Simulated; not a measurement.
**CuH₂O (doublet): the correlation ladder at distance Cu1–O2 = 1.963 Å, def2-SVP**

How much of the correlation energy of CuH₂O (doublet) does each wave-function method recover here?

The runs use an electronic-structure code, Gaussian basis; def2-SVP, core rule «outside noble gas», up to 10 orbitals frozen.

Plan: UHF; CCSD(T) on ROHF; CCSD(T) on UHF; CISD as a restricted active space (open shells left free, so some higher excitations enter); CCSDT(Q) on ROHF; CCSDT(Q) on UHF; CASSCF and MRCISD+Q, 3 electrons in 3 orbitals; CASSCF and NEVPT2, 3 electrons in 3 orbitals; CASSCF and MRCISD+Q, 19 electrons in 12 orbitals; CASSCF and NEVPT2, 19 electrons in 12 orbitals.

2 further runs of the same task are left out: 2 set aside as unsound or not needed. Runs told in other sessions of the task aren't counted.

### 1 The system

The geometry derives from a PBE0/def2-TZVP stationary point (not a proven minimum). One bond is set to the value named and the two fragments are kept rigid.

4 atoms, charge 0, spin multiplicity 2.

Atoms are counted from 1 here; the program's logs count them from 0.

Bond lengths: Cu1–O2 1.963 Å, O2–H3 0.962 Å, O2–H4 0.962 Å. Angles: Cu1–O2–H3 126.1°, Cu1–O2–H4 126.1°, H3–O2–H4 107.8°.

In the tables R marks a restricted open-shell determinant and U an unrestricted one; 'pair' is the active space of 3 electrons in 3 orbitals; 'valence' is the active space of 19 electrons in 12 orbitals; energies count from the table's Hartree-Fock row.

### 2 UHF

in.yaml reads:

```yaml
crystal:
  periodic: [false, false, false]
  atoms:
    - {symbol: Cu, position_ang: [0.000000, 0.000000, 0.447602]}
    - {symbol: O, position_ang: [0.000000, 0.000000, -1.515398]}
    - {symbol: H, position_ang: [0.000000, -0.777006, -2.082400]}
    - {symbol: H, position_ang: [0.000000, 0.777006, -2.082400]}
basis:
  gaussian: {orbitals: def2-SVP}
magnetization: {spin_polarized: true, initial_magnetization: 1}
hamiltonian: {xc: hf}
output: {orbitals: {seedname: orbitals}}
```

The run is started by

```sh
$ dft run in.yaml --threads 1 --pin off --events-out ev --progress --plain --max-ram 4096MiB --backend cpu
```

Log:

```text
Functional definition: HF
  name "HF"
  cite "Fock, Z. Phys. 61, 126 (1930) doi:10.1007/BF01340294"
  parent pbe
  exchange = exact_x
  correlation = 0
581 factors; integrals over basis functions are off by at most 1.2e-3 eV
mean field evaluation 1: about -46652.6261 eV, gradient 3.9e1 eV
mean field evaluation 2: about -46652.7042 eV, gradient 3.9e1 eV
mean field evaluation 4: about -46657.8298 eV, gradient 3.0e0 eV
mean field evaluation 8: about -46657.9332 eV, gradient 1.6e-1 eV
mean field evaluation 16: about -46650.8160 eV, gradient 4.2e1 eV
mean field evaluation 32: about -46657.1708 eV, gradient 1.4e0 eV
mean field evaluation 64: about -46655.0897 eV, gradient 2.4e1 eV
mean field evaluation 96: about -46652.2371 eV, gradient 2.4e0 eV
mean field evaluation 128: about -46657.0729 eV, gradient 2.9e0 eV
mean field evaluation 160: about -46652.6247 eV, gradient 3.9e1 eV
mean field -46657.93367378 eV, -1714.6474366281 hartree, gradient 1.3e-5 eV, S^2 0.752414; 5 other end points of the search recorded, 0 dependent functions left out
reference -46657.93367378 eV, -1714.6474366281 hartree; 20, 19 occupied and 35, 36 virtual orbitals, 581 factors
Total energy: -46657.93367378 eV, -1714.6474366281 hartree
```

Wall time 4.2 s (1 thread of AMD EPYC 7R13, shared host).

From the report: ⟨S²⟩ of the determinant 0.752 (pure doublet: 0.75).

### 3 CCSD(T) on ROHF

Changes to in.yaml since step 2:

```diff
@@ -9,4 +9,3 @@
   gaussian: {orbitals: def2-SVP}
-magnetization: {spin_polarized: true, initial_magnetization: 1}
-hamiltonian: {xc: hf}
-output: {orbitals: {seedname: orbitals}}
+magnetization: {spin_polarized: false, initial_magnetization: 1}
+correlation: {method: ccsd_t, electrons: outside_noble_gas}
```

Launched as before.

Log, cut to the lines that bear on the results:

```text
Functional definition: HF
  name "HF"
  cite "Fock, Z. Phys. 61, 126 (1930) doi:10.1007/BF01340294"
  parent pbe
[...]
581 factors; integrals over basis functions are off by at most 1.2e-3 eV
[...]
mean field -46657.92025724 eV, -1714.6469435794 hartree, gradient 2.3e-6 eV, S^2 0.750000; 18 other end points of the search recorded, 0 dependent functions left out
[...]
determinant -46657.92025724 eV, -1714.6469435794 hartree, with singles and doubles -46670.79286428 eV, -1715.1200031627 hartree
determinant -46657.41385563 eV, -1714.6283336633 hartree, with singles and doubles -46668.67940519 eV, -1715.0423349737 hartree
determinant -46657.13244642 eV, -1714.6179920656 hartree, with singles and doubles -46670.71090633 eV, -1715.1169912635 hartree
determinant -46657.07421230 eV, -1714.6158520012 hartree, with singles and doubles -46668.67074381 eV, -1715.0420166737 hartree
determinant -46656.99739941 eV, -1714.6130291797 hartree, with singles and doubles -46668.56819160 eV, -1715.0382479498 hartree
determinant -46656.95027599 eV, -1714.6112974260 hartree, with singles and doubles -46668.53829729 eV, -1715.0371493539 hartree
determinant -46657.92025724 eV, -1714.6469435794 hartree, with singles and doubles -46670.81112482 eV, -1715.1206742251 hartree
determinant -46657.13244642 eV, -1714.6179920656 hartree, with singles and doubles -46670.75592007 eV, -1715.1186454880 hartree
10 core orbitals not correlated: weight in the atoms' cores, before any rotation towards them, 1.000 or more for the frozen orbitals, at most 0.000 for the correlated occupied ones
reference -46657.92025724 eV, -1714.6469435794 hartree; 10, 9 occupied and 35, 36 virtual orbitals, 581 factors
second order -13.48067885 eV of doubles, -0.00628254 eV of singles
cycle   1  -12.89086546 eV  change    2.1e-6 eV  update   4.1e-6
perturbative correction -0.40981186 eV, -0.0150603079 hartree
Total energy: -46671.22093456 eV, -1715.1357344552 hartree
```

Wall time 21 s (1 thread of AMD EPYC 7R13, shared host).

From the report: correlation -13.3007 eV; T1 0.034; largest double amplitude 0.04.

### 4 CCSD(T) on UHF

Changes to in.yaml since step 3:

```diff
@@ -9,3 +9,3 @@
   gaussian: {orbitals: def2-SVP}
-magnetization: {spin_polarized: false, initial_magnetization: 1}
+magnetization: {spin_polarized: true, initial_magnetization: 1}
 correlation: {method: ccsd_t, electrons: outside_noble_gas}
```

Launched as before.

Log, cut to the lines that bear on the results:

```text
Functional definition: HF
  name "HF"
  cite "Fock, Z. Phys. 61, 126 (1930) doi:10.1007/BF01340294"
  parent pbe
[...]
581 factors; integrals over basis functions are off by at most 1.2e-3 eV
[...]
mean field -46657.93367378 eV, -1714.6474366281 hartree, gradient 5.5e-6 eV, S^2 0.752414; 16 other end points of the search recorded, 0 dependent functions left out
determinant -46657.93367378 eV, -1714.6474366281 hartree, with singles and doubles -46670.79457408 eV, -1715.1200659966 hartree
determinant -46657.52092241 eV, -1714.6322682950 hartree, with singles and doubles -46668.86119080 eV, -1715.0490154715 hartree
determinant -46657.35670875 eV, -1714.6262335545 hartree, with singles and doubles -46670.70065221 eV, -1715.1166144317 hartree
determinant -46657.14115579 eV, -1714.6183121293 hartree, with singles and doubles -46668.72096642 eV, -1715.0438623207 hartree
[...]
determinant -46657.01642585 eV, -1714.6137283884 hartree, with singles and doubles -46668.59074975 eV, -1715.0390769463 hartree
determinant -46657.01642075 eV, -1714.6137282011 hartree, with singles and doubles -46668.58883909 eV, -1715.0390067308 hartree
determinant -46657.93367378 eV, -1714.6474366281 hartree, with singles and doubles -46670.80996223 eV, -1715.1206315006 hartree
determinant -46657.35670875 eV, -1714.6262335545 hartree, with singles and doubles -46670.74688705 eV, -1715.1183135307 hartree
10 core orbitals not correlated: weight in the atoms' cores, before any rotation towards them, 1.000 or more for the frozen orbitals, at most 0.000 for the correlated occupied ones
reference -46657.93367378 eV, -1714.6474366281 hartree; 10, 9 occupied and 35, 36 virtual orbitals, 581 factors
second order -13.48294817 eV of doubles, -0.00000000 eV of singles
cycle   1  -12.87628708 eV  change    1.4e-6 eV  update   2.2e-6
perturbative correction -0.41273276 eV, -0.0151676490 hartree
Total energy: -46671.22269361 eV, -1715.1357990993 hartree
```

Wall time 25 s (1 thread of AMD EPYC 7R13, shared host).

From the report: ⟨S²⟩ of the determinant 0.752 (pure doublet: 0.75); correlation -13.2890 eV; T1 0.032; largest double amplitude 0.04.

### 5 CISD as a restricted active space (open shells left free, so some higher excitations enter)

Changes to in.yaml since step 4:

```diff
@@ -9,3 +9,3 @@
   gaussian: {orbitals: def2-SVP}
-magnetization: {spin_polarized: true, initial_magnetization: 1}
-correlation: {method: ccsd_t, electrons: outside_noble_gas}
+magnetization: {spin_polarized: false, initial_magnetization: 1}
+correlation: {active_space: {ras: {orbitals: [9, 1, 35], electrons: 19, max_holes: 2, max_particles: 2}, fixed_orbitals: true}}
```

Same command.

Log, cut to the lines that bear on the results:

```text
Functional definition: HF
  name "HF"
  cite "Fock, Z. Phys. 61, 126 (1930) doi:10.1007/BF01340294"
  parent pbe
[...]
581 factors; integrals over basis functions are off by at most 1.2e-3 eV
[...]
mean field -46657.92025724 eV, -1714.6469435794 hartree, gradient 2.3e-6 eV, S^2 0.750000; 16 other end points of the search recorded, 0 dependent functions left out
reference -46657.92025724 eV, -1714.6469435794 hartree; 20, 19 occupied and 35, 36 virtual orbitals, 581 factors
state -46669.71961474 eV, -1715.0805619696 hartree
Total energy: -46669.71961474 eV, -1715.0805619696 hartree
```

Run time: 18 s. Hardware: 1 thread of AMD EPYC 7R13, shared host.

From the report: 64,955 determinants.

### 6 CCSDT(Q) on ROHF

Changes to in.yaml since step 5:

```diff
@@ -10,2 +10,2 @@
 magnetization: {spin_polarized: false, initial_magnetization: 1}
-correlation: {active_space: {ras: {orbitals: [9, 1, 35], electrons: 19, max_holes: 2, max_particles: 2}, fixed_orbitals: true}}
+correlation: {method: ccsdt_q, electrons: outside_noble_gas}
```

The run is started by

```sh
$ dft run in.yaml --threads 2 --pin off --events-out ev --progress --plain --max-ram 24576MiB --backend cuda --devices 0, --max-vram 18GiB
```

Log, cut to the lines that bear on the results:

```text
Functional definition: HF
  name "HF"
  cite "Fock, Z. Phys. 61, 126 (1930) doi:10.1007/BF01340294"
  parent pbe
[...]
1004 factors; integrals over basis functions are off by at most 1.3e-7 eV
[...]
mean field -46657.92054992 eV, -1714.6469543352 hartree, gradient 2.5e-6 eV, S^2 0.750000; 18 other end points of the search recorded, 0 dependent functions left out
[...]
determinant -46657.92054992 eV, -1714.6469543352 hartree, with singles and doubles -46670.79317448 eV, -1715.1200145625 hartree
determinant -46657.41405543 eV, -1714.6283410061 hartree, with singles and doubles -46668.67962601 eV, -1715.0423430886 hartree
determinant -46657.13266998 eV, -1714.6180002814 hartree, with singles and doubles -46670.71121050 eV, -1715.1170024418 hartree
determinant -46657.07440596 eV, -1714.6158591179 hartree, with singles and doubles -46668.67096108 eV, -1715.0420246584 hartree
[...]
determinant -46656.95048124 eV, -1714.6113049688 hartree, with singles and doubles -46668.53852524 eV, -1715.0371577311 hartree
determinant -46657.92054992 eV, -1714.6469543352 hartree, with singles and doubles -46670.81143323 eV, -1715.1206855590 hartree
determinant -46657.13266998 eV, -1714.6180002814 hartree, with singles and doubles -46670.75622753 eV, -1715.1186567869 hartree
[...]
10 core orbitals not correlated: weight in the atoms' cores, before any rotation towards them, 1.000 or more for the frozen orbitals, at most 0.000 for the correlated occupied ones
reference -46657.92054992 eV, -1714.6469543352 hartree; 10, 9 occupied and 35, 36 virtual orbitals, 1004 factors
second order -13.48073845 eV of doubles, -0.00628241 eV of singles
cycle   1  -12.31258850 eV  change     1.2e0 eV  update   1.3e-1
[...]
cycle  26  -13.31234794 eV  change    4.3e-7 eV  update   2.0e-6
perturbative correction 0.07031041 eV, 0.0025838598 hartree
Total energy: -46671.16258746 eV, -1715.1335902389 hartree
```

Run time: 29 s. Hardware: 1 × H100 (card shared with other runs) with 2 threads of AMD EPYC 7R13, shared host; peak host memory 1 GiB.

From the report: correlation -13.2420 eV; T1 0.031; largest double amplitude 0.06.

### 7 CCSDT(Q) on UHF

Changes to in.yaml since step 6:

```diff
@@ -9,3 +9,3 @@
   gaussian: {orbitals: def2-SVP}
-magnetization: {spin_polarized: false, initial_magnetization: 1}
+magnetization: {spin_polarized: true, initial_magnetization: 1}
 correlation: {method: ccsdt_q, electrons: outside_noble_gas}
```

Same command.

Log, cut to the lines that bear on the results:

```text
Functional definition: HF
  name "HF"
  cite "Fock, Z. Phys. 61, 126 (1930) doi:10.1007/BF01340294"
  parent pbe
[...]
1004 factors; integrals over basis functions are off by at most 1.3e-7 eV
[...]
mean field -46657.93396640 eV, -1714.6474473815 hartree, gradient 5.8e-6 eV, S^2 0.752414; 16 other end points of the search recorded, 0 dependent functions left out
determinant -46657.93396640 eV, -1714.6474473815 hartree, with singles and doubles -46670.79488428 eV, -1715.1200773964 hartree
determinant -46657.52112552 eV, -1714.6322757591 hartree, with singles and doubles -46668.86131447 eV, -1715.0490200164 hartree
determinant -46657.35693980 eV, -1714.6262420451 hartree, with singles and doubles -46670.70095156 eV, -1715.1166254324 hartree
determinant -46657.14135003 eV, -1714.6183192675 hartree, with singles and doubles -46668.72118458 eV, -1715.0438703381 hartree
[...]
determinant -46657.01662648 eV, -1714.6137357613 hartree, with singles and doubles -46668.58906784 eV, -1715.0390151373 hartree
determinant -46657.93396640 eV, -1714.6474473815 hartree, with singles and doubles -46670.81027093 eV, -1715.1206428454 hartree
determinant -46657.35693980 eV, -1714.6262420451 hartree, with singles and doubles -46670.74719141 eV, -1715.1183247157 hartree
10 core orbitals not correlated: weight in the atoms' cores, before any rotation towards them, 1.000 or more for the frozen orbitals, at most 0.000 for the correlated occupied ones
reference -46657.93396640 eV, -1714.6474473815 hartree; 10, 9 occupied and 35, 36 virtual orbitals, 1004 factors
second order -13.48300772 eV of doubles, -0.00000000 eV of singles
cycle   1  -12.30845687 eV  change     1.2e0 eV  update   1.3e-1
[...]
cycle  26  -13.30008013 eV  change    5.2e-7 eV  update   2.1e-6
perturbative correction 0.04958529 eV, 0.0018222258 hartree
Total energy: -46671.18446124 eV, -1715.1343940854 hartree
```

It took 29 s on 1 × H100 (card shared with other runs) with 2 threads of AMD EPYC 7R13, shared host; peak host memory 0.94 GiB.

From the report: ⟨S²⟩ of the determinant 0.752 (pure doublet: 0.75); correlation -13.2505 eV; T1 0.029; largest double amplitude 0.06.

(Continued in part 2 of 2.)
